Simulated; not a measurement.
**MnH2O2: one candidate structure**

Where does MnH2O2 go from the start given, structure reported for this formula (P-3m1, No. 164)?

Computed with an electronic-structure code (DFT PBE, scalar-relativistic, plane waves, PAW, unless a step's input says otherwise).

### Step 1. The starting structure

Symmetry: P-3m1, No. 164, trigonal system. Conventional cell: a = 3.250 Å, b = 3.250 Å, c = 4.480 Å, α = 90.00°, β = 90.00°, γ = 120.00°. Mn (site symmetry -3m) is surrounded by 6 O at 2.13 Å. H (site symmetry 3m) has 1 O at 0.99 Å in its first shell of neighbours. Around O (site symmetry 3m) lie 1 H at 0.99 Å.

Structure file:

```xyz
5
Lattice="3.2500 0.0000 0.0000 -1.6250 2.8146 0.0000 0.0000 0.0000 4.4800" Properties=species:S:1:pos:R:3 pbc="T T T"
Mn    0.0000    0.0000    0.0000
H     0.0000    1.8764    1.9981
H     1.6250    0.9382    2.4819
O     0.0000    1.8764    1.0125
O     1.6250    0.9382    3.4675
```

### Step 2. Quick check of gap, pressure and forces

Contents of input.yaml:

```yaml
crystal:
  lattice:
    - [3.2499988905, 0.0, 0.0]
    - [-1.6249994452, 2.8145816014, 0.0]
    - [0.0, 0.0, 4.48]
  atoms:
    - { symbol: Mn, position: [0.0, 0.0, 0.0], spin: 4.0 }
    - { symbol: H, position: [0.3333333333, 0.6666666667, 0.446] }
    - { symbol: H, position: [0.6666666667, 0.3333333333, 0.554] }
    - { symbol: O, position: [0.3333333333, 0.6666666667, 0.226] }
    - { symbol: O, position: [0.6666666667, 0.3333333333, 0.774] }
basis:
  ecutwfc: 420
kpoints:
  mp_grid: { grid: [6, 6, 4] }
hamiltonian:
  xc: pbe
scf:
  occupations: { method: gaussian, width: 0.1 }
  lower_state_search: "off"
output:
  forces: true
  stress: true
  eigenvalues: true
  populations: true
magnetization:
  spin_polarized: true
```

Run with:

```sh
> dft run input.yaml --threads 1 --pin off --max-ram 2560MiB --backend cpu --events-out ev --progress --plain --runs-dir out
```

Output, cut to the lines that bear on the results:

```text
Warning: RAYON_NUM_THREADS=1 ignored (pool sized by the plan → 1); use --threads N
[...]
Pseudopotentials: kind: paw
Pseudopotential: Mn, paw, valence charge 15, recommended cutoff 420 eV (normal), Mn.paw
Pseudopotential: H, paw, valence charge 1, recommended cutoff 420 eV (normal), H.paw
Pseudopotential: O, paw, valence charge 6, recommended cutoff 420 eV (normal), O.paw
Functional definition: PBE
[...]
Crystal: 5 atoms, lattice volume = 40.980 Å³
Basis set: ecut = 420 eV, 795 PW (Γ), exchange–correlation on 48×48×60 points (8 copies of the dense FFT grid, shifted against one another)
Bands: 22, of which v1, the nominal top of the filled ones, is band 15 counted from 1 (14 counted from 0)
Symmetry: 12 space group operations
[...]
  atom   2  H      0.00000000    -0.00000000    -0.48560370
  atom   3  H     -0.00000000     0.00000000     0.48560370
  atom   4  O      0.00000000    -0.00000000     1.32821073
  atom   5  O     -0.00000000     0.00000000    -1.32821073
[...]
--- Stress (GPa, compression-positive) ---
       12.915435       0.000000       0.000000
        0.000000      12.915435      -0.000000
        0.000000      -0.000000       6.991823
  P = ⅓ Tr σ = 10.9409 GPa (109.409 kbar)
--- Band table (eV; the first three rows and the last of 48) ---
[... band rows left out ...]
[...]
--- Löwdin populations: 5 sites ---
  site symbol       q [e]    m [muB]
     0     Mn     13.7456     4.6364
     1      H      0.6540     0.0131
     2      H      0.6540     0.0131
     3      O      6.8802     0.1537
     4      O      6.8802     0.1537
  spilling = 0.006415 (of n_electrons = 29.000000)
```

Wall time 1.9 s (1 thread of Intel Xeon 6975P-C (Granite Rapids), shared host); peak memory 0.34 GiB.

By site:

```
atom  moment in the atom's sphere (μB)  Löwdin electrons
 Mn1                              4.11             13.75
  H2                              0.01              0.65
  H3                              0.01              0.65
  O4                              0.05              6.88
  O5                              0.05              6.88
```

The Löwdin counts miss 0.19 of the 29 electrons, which the atomic orbitals do not span, so they are no charges.

The probe gives pressure 10.9 GPa, largest force 1.33 eV/Å, gap on this mesh 0.28 eV. With stress or forces this large, a rough relaxation on a coarse mesh goes ahead of the careful one.

(Continued in part 2 of 3.)
